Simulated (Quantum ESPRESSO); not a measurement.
# BiTe (R-3m) in Quantum ESPRESSO: notebook, part 2 of 2

Quantum ESPRESSO 7.5.

**6. Single point, LDA, 33.72 Å³/atom**

Input file pw.in:

```
&CONTROL
  calculation = 'scf'
  prefix = 'pwscf'
  outdir = './tmp'
  pseudo_dir = './pseudo'
  tprnfor = .true.
  tstress = .true.
  disk_io = 'nowf'
/
&SYSTEM
  ibrav = 0
  nat = 2
  ntyp = 2
  ecutwfc = 80
  nbnd = 23
  occupations = 'smearing'
  smearing = 'fd'
  degauss = 0.00367493
/
&ELECTRONS
  conv_thr = 4d-10
  electron_maxstep = 120
  mixing_beta = 0.5
/
ATOMIC_SPECIES
Bi   208.9804 Bi.upf
Te   127.6000 Te.upf
CELL_PARAMETERS angstrom
   2.4227077728    1.3987509848    3.3172919545
  -2.4227077728    1.3987509848    3.3172919545
   0.0000000000   -2.7975019696    3.3172919545
ATOMIC_POSITIONS crystal
Bi     0.5000000000    0.5000000000    0.5000000000
Te     0.0000000000    0.0000000000    0.0000000000
K_POINTS automatic
7 7 7 0 0 0
```

Potentials or basis: PseudoDojo 0.4.1 SR LDA standard.

On the command line:

```
$ OMP_NUM_THREADS=1 mpirun -n 2 pw.x -nk 2 -in pw.in > pw.out
```

Wall time 31 s (2 MPI ranks of Arm Neoverse V2, shared host); peak memory 0.24 GiB.

It converged, with:

| Quantity | Value |
| --- | --- |
| Free energy | -5076.4752 eV |
| Pressure | -3.4 GPa |
| Band gap on the k mesh | none (metal or under the smearing width) |

Caveat: spin-orbit coupling is left out, which moves the levels of the heavy elements.

**7. Single point, LDA, 34.40 Å³/atom**

Edit pw.in of step 6 so:

```diff
@@ -28,5 +28,5 @@
 CELL_PARAMETERS angstrom
-   2.4227077728    1.3987509848    3.3172919545
-  -2.4227077728    1.3987509848    3.3172919545
-   0.0000000000   -2.7975019696    3.3172919545
+   2.4387526627    1.4080145063    3.3392614156
+  -2.4387526627    1.4080145063    3.3392614156
+   0.0000000000   -2.8160290126    3.3392614156
 ATOMIC_POSITIONS crystal
```

On the command line:

```
$ OMP_NUM_THREADS=1 mpirun -n 2 pw.x -nk 2 -in pw.in > pw.out
```

Wall time 31 s (2 MPI ranks of Arm Neoverse V2, shared host); peak memory 0.24 GiB.

The run converged. Its results:

```yaml
Free_energy: -5076.4434 eV
Pressure: -4.2 GPa
Band_gap_on_the_k_mesh: none (metal or under the smearing width)
```

Caveat: spin-orbit coupling is left out, which moves the levels of the heavy elements.

**8. Single point, LDA, 35.07 Å³/atom**

Edit pw.in of step 7 so:

```diff
@@ -28,5 +28,5 @@
 CELL_PARAMETERS angstrom
-   2.4387526627    1.4080145063    3.3392614156
-  -2.4387526627    1.4080145063    3.3392614156
-   0.0000000000   -2.8160290126    3.3392614156
+   2.4545891627    1.4171577139    3.3609455389
+  -2.4545891627    1.4171577139    3.3609455389
+   0.0000000000   -2.8343154277    3.3609455389
 ATOMIC_POSITIONS crystal
```

On the command line:

```
$ OMP_NUM_THREADS=1 mpirun -n 2 pw.x -nk 2 -in pw.in > pw.out
```

Wall time 31 s (2 MPI ranks of Arm Neoverse V2, shared host); peak memory 0.24 GiB.

The run converged. Its results:

- Free energy: -5076.4053 eV
- Pressure: -4.9 GPa
- Band gap on the k mesh: none (metal or under the smearing width)

Caveat: spin-orbit coupling is left out, which moves the levels of the heavy elements.

**9. Single point, LDA, 35.75 Å³/atom**

Edit pw.in of step 8 so:

```diff
@@ -28,5 +28,5 @@
 CELL_PARAMETERS angstrom
-   2.4545891627    1.4171577139    3.3609455389
-  -2.4545891627    1.4171577139    3.3609455389
-   0.0000000000   -2.8343154277    3.3609455389
+   2.4702239101    1.4261844395    3.3823534125
+  -2.4702239101    1.4261844395    3.3823534125
+   0.0000000000   -2.8523688790    3.3823534125
 ATOMIC_POSITIONS crystal
```

Potentials or basis: PseudoDojo 0.4.1 SR LDA standard.

On the command line:

```
$ OMP_NUM_THREADS=1 mpirun -n 2 pw.x -nk 2 -in pw.in > pw.out
```

Run time: 31 s. Hardware: 2 MPI ranks of Arm Neoverse V2, shared host; peak memory 0.24 GiB.

The run converged. Its results:

```yaml
Free_energy: -5076.3615 eV
Pressure: -5.5 GPa
Band_gap_on_the_k_mesh: none (metal or under the smearing width)
```

Caveat: spin-orbit coupling is left out, which moves the levels of the heavy elements.

**10. Equation of state, LDA**

This step only gathers the single runs of the series.

Results:

* Equilibrium volume: 31.52 Å³/atom (rough: see the caveat)
* Bulk modulus at fixed shape and positions: 58 GPa (rough)

Energy against volume, from the lowest point:
| volume (Å³/atom) | energy (meV/atom) |
| --- | --- |
| 31.701 | 0.00 |
| 32.376 | 3.80 |
| 33.050 | 12.13 |
| 33.725 | 24.47 |
| 34.399 | 40.38 |
| 35.074 | 59.45 |
| 35.748 | 81.32 |

Caveat: the minimum lies near or beyond the end of the volumes run; the cell was scaled at fixed shape and fractional positions, which overstates the stiffness of a crystal with free parameters, most of all of layers and chains; spin-orbit coupling is left out, which moves the levels of the heavy elements.

**11. Band structure, LDA**

Edit pw.in of step 9 so:

```diff
@@ -7,3 +7,3 @@
   tstress = .true.
-  disk_io = 'nowf'
+  disk_io = 'low'
 /
@@ -11,2 +11,3 @@
   ibrav = 0
+  celldm(1) = 8
   nat = 2
@@ -27,6 +28,6 @@
 Te   127.6000 Te.upf
-CELL_PARAMETERS angstrom
-   2.4702239101    1.4261844395    3.3823534125
-  -2.4702239101    1.4261844395    3.3823534125
-   0.0000000000   -2.8523688790    3.3823534125
+CELL_PARAMETERS alat
+  0.5722817713243   0.3304070347278   0.7835966586787
+ -0.5722817713243   0.3304070347278   0.7835966586787
+  0.0000000000000  -0.6608140694556   0.7835966586787
 ATOMIC_POSITIONS crystal
```

Input file bands.in:

```
&CONTROL
  calculation = 'bands'
  prefix = 'pwscf'
  outdir = './tmp'
  pseudo_dir = './pseudo'
  disk_io = 'low'
  verbosity = 'high'
/
&SYSTEM
  ibrav = 0
  celldm(1) = 8
  nat = 2
  ntyp = 2
  ecutwfc = 80
  nbnd = 23
  occupations = 'smearing'
  smearing = 'fd'
  degauss = 0.00367493
/
&ELECTRONS
  conv_thr = 1d-08
  electron_maxstep = 120
  mixing_beta = 0.5
  diago_full_acc = .true.
  startingwfc = 'random'
/
ATOMIC_SPECIES
Bi   208.9804 Bi.upf
Te   127.6000 Te.upf
CELL_PARAMETERS alat
  0.5722817713243   0.3304070347278   0.7835966586787
 -0.5722817713243   0.3304070347278   0.7835966586787
  0.0000000000000  -0.6608140694556   0.7835966586787
ATOMIC_POSITIONS crystal
Bi     0.5000000000    0.5000000000    0.5000000000
Te     0.0000000000    0.0000000000    0.0000000000
K_POINTS crystal
60
 0.0000000000  0.0000000000  0.0000000000 1
 0.0714285714  0.0000000000  0.0000000000 1
 0.1428571429  0.0000000000  0.0000000000 1
 0.2142857143  0.0000000000  0.0000000000 1
 0.2857142857  0.0000000000  0.0000000000 1
 0.3571428571  0.0000000000  0.0000000000 1
 0.4285714286  0.0000000000  0.0000000000 1
 0.5000000000  0.0000000000  0.0000000000 1
 0.5000000000  0.0407421422 -0.0407421422 1
 0.5000000000  0.0814842844 -0.0814842844 1
 0.5000000000  0.1222264266 -0.1222264266 1
 0.5000000000  0.1629685688 -0.1629685688 1
 0.5000000000  0.2037107110 -0.2037107110 1
 0.5000000000  0.2444528532 -0.2444528532 1
 0.5000000000  0.2851949954 -0.2851949954 1
 0.7148050046  0.5000000000  0.2851949954 1
 0.6718440037  0.5000000000  0.3281559963 1
 0.6288830028  0.5000000000  0.3711169972 1
 0.5859220019  0.5000000000  0.4140779981 1
 0.5429610009  0.5000000000  0.4570389991 1
 0.5000000000  0.5000000000  0.5000000000 1
 0.4444444444  0.4444444444  0.4444444444 1
 0.3888888889  0.3888888889  0.3888888889 1
 0.3333333333  0.3333333333  0.3333333333 1
 0.2777777778  0.2777777778  0.2777777778 1
 0.2222222222  0.2222222222  0.2222222222 1
 0.1666666667  0.1666666667  0.1666666667 1
 0.1111111111  0.1111111111  0.1111111111 1
 0.0555555556  0.0555555556  0.0555555556 1
 0.0000000000  0.0000000000  0.0000000000 1
 0.0392597498  0.0000000000 -0.0392597498 1
 0.0785194995  0.0000000000 -0.0785194995 1
 0.1177792493  0.0000000000 -0.1177792493 1
 0.1570389991  0.0000000000 -0.1570389991 1
 0.1962987488  0.0000000000 -0.1962987488 1
 0.2355584986  0.0000000000 -0.2355584986 1
 0.2748182484  0.0000000000 -0.2748182484 1
 0.3140779981  0.0000000000 -0.3140779981 1
 0.3533377479  0.0000000000 -0.3533377479 1
 0.3925974977  0.0000000000 -0.3925974977 1
 0.6074025023  0.3925974977  0.0000000000 1
 0.5537012512  0.4462987488  0.0000000000 1
 0.5000000000  0.5000000000  0.0000000000 1
 0.5268506256  0.5268506256  0.0712987488 1
 0.5537012512  0.5537012512  0.1425974977 1
 0.5805518767  0.5805518767  0.2138962465 1
 0.6074025023  0.6074025023  0.2851949954 1
 0.5859220019  0.5859220019  0.3281559963 1
 0.5644415014  0.5644415014  0.3711169972 1
 0.5429610009  0.5429610009  0.4140779981 1
 0.5214805005  0.5214805005  0.4570389991 1
 0.5000000000  0.5000000000  0.5000000000 1
 0.5000000000  0.0000000000  0.0000000000 1
 0.5306864292  0.0560853568  0.0560853568 1
 0.5613728585  0.1121707136  0.1121707136 1
 0.5920592877  0.1682560704  0.1682560704 1
 0.6227457169  0.2243414272  0.2243414272 1
 0.6534321462  0.2804267841  0.2804267841 1
 0.6841185754  0.3365121409  0.3365121409 1
 0.7148050046  0.3925974977  0.3925974977 1
```

On the command line:

```
$ OMP_NUM_THREADS=1 mpirun -n 2 pw.x -nk 2 -in pw.in > pw.out
$ OMP_NUM_THREADS=1 mpirun -n 2 pw.x -nk 2 -in bands.in > bands.out
```

Run time: 75 s. Hardware: 2 MPI ranks of Arm Neoverse V2, shared host; peak memory 0.24 GiB.

It converged, with:

* Free energy: -5076.4752 eV
* Pressure: -3.4 GPa
* Band gap on the k mesh: none (metal or under the smearing width)

Stress tensor (GPa, compression positive):
```
-3.57  0.00  0.00
 0.00 -3.57  0.00
 0.00  0.00 -3.01
```

Levels at the corners of the path, in eV from the Fermi level:
```tsv
point	band 11	band 12	band 13	band 14	band 15	band 16	band 17	band 18	band 19	band 20
Γ	-13.52	-8.39	-2.87	-2.87	-1.56	1.87	2.49	2.49	4.15	4.15
L	-11.61	-11.42	-1.81	-1.79	-1.01	-0.99	-0.61	0.28	6.83	6.91
B1	-11.16	-10.92	-4.83	-4.83	-1.72	-0.62	3.18	3.56	5.59	5.78
B	-11.16	-10.92	-4.83	-4.83	-1.72	-0.62	3.18	3.56	5.59	5.78
Z	-11.28	-11.02	-2.30	-2.30	-2.21	-1.58	-1.27	-1.27	8.00	8.62
Γ	-13.52	-8.39	-2.87	-2.87	-1.56	1.87	2.49	2.49	4.15	4.15
X	-11.51	-10.67	-5.31	-3.71	-2.93	2.05	2.38	3.28	4.18	8.59
Q	-11.51	-10.67	-5.31	-3.71	-2.93	2.05	2.38	3.28	4.18	8.59
F	-11.75	-10.05	-5.57	-4.45	-3.26	2.47	3.04	3.56	4.52	8.43
P1	-11.28	-10.78	-5.04	-3.73	-3.28	0.93	1.30	3.42	5.17	7.40
Z	-11.28	-11.02	-2.30	-2.30	-2.21	-1.58	-1.27	-1.27	8.00	8.62
L	-11.61	-11.42	-1.81	-1.79	-1.01	-0.99	-0.61	0.28	6.83	6.91
P	-11.28	-10.78	-5.04	-3.73	-3.28	0.93	1.30	3.42	5.17	7.40
```

Caveat: spin-orbit coupling is left out, which moves the levels of the heavy elements.

**12. The runs side by side**

```tsv
task	level	potentials or basis	form of the LDA correlation	gap on the mesh (eV)	pressure (GPa)
band structure	PBEsol	PseudoDojo 0.4.1 SR PBEsol standard	-	none	-2.3
equation of state	LDA	PseudoDojo 0.4.1 SR LDA standard	PW92	-	-
band structure	LDA	PseudoDojo 0.4.1 SR LDA standard	PW92	none	-3.4
```

Alike in all rows: no spin polarisation; cell as given; k mesh 7 × 7 × 7; cutoff (eV) 1088; smearing fermi-dirac 0.05 eV.

Caveats: spin-orbit coupling is left out, which moves the levels of the heavy elements; the minimum lies near or beyond the end of the volumes run (some runs); the cell was scaled at fixed shape and fractional positions, which overstates the stiffness of a crystal with free parameters, most of all of layers and chains (some runs).

Total energies depend on the potentials used, so only differences within one code and one set of settings carry meaning.
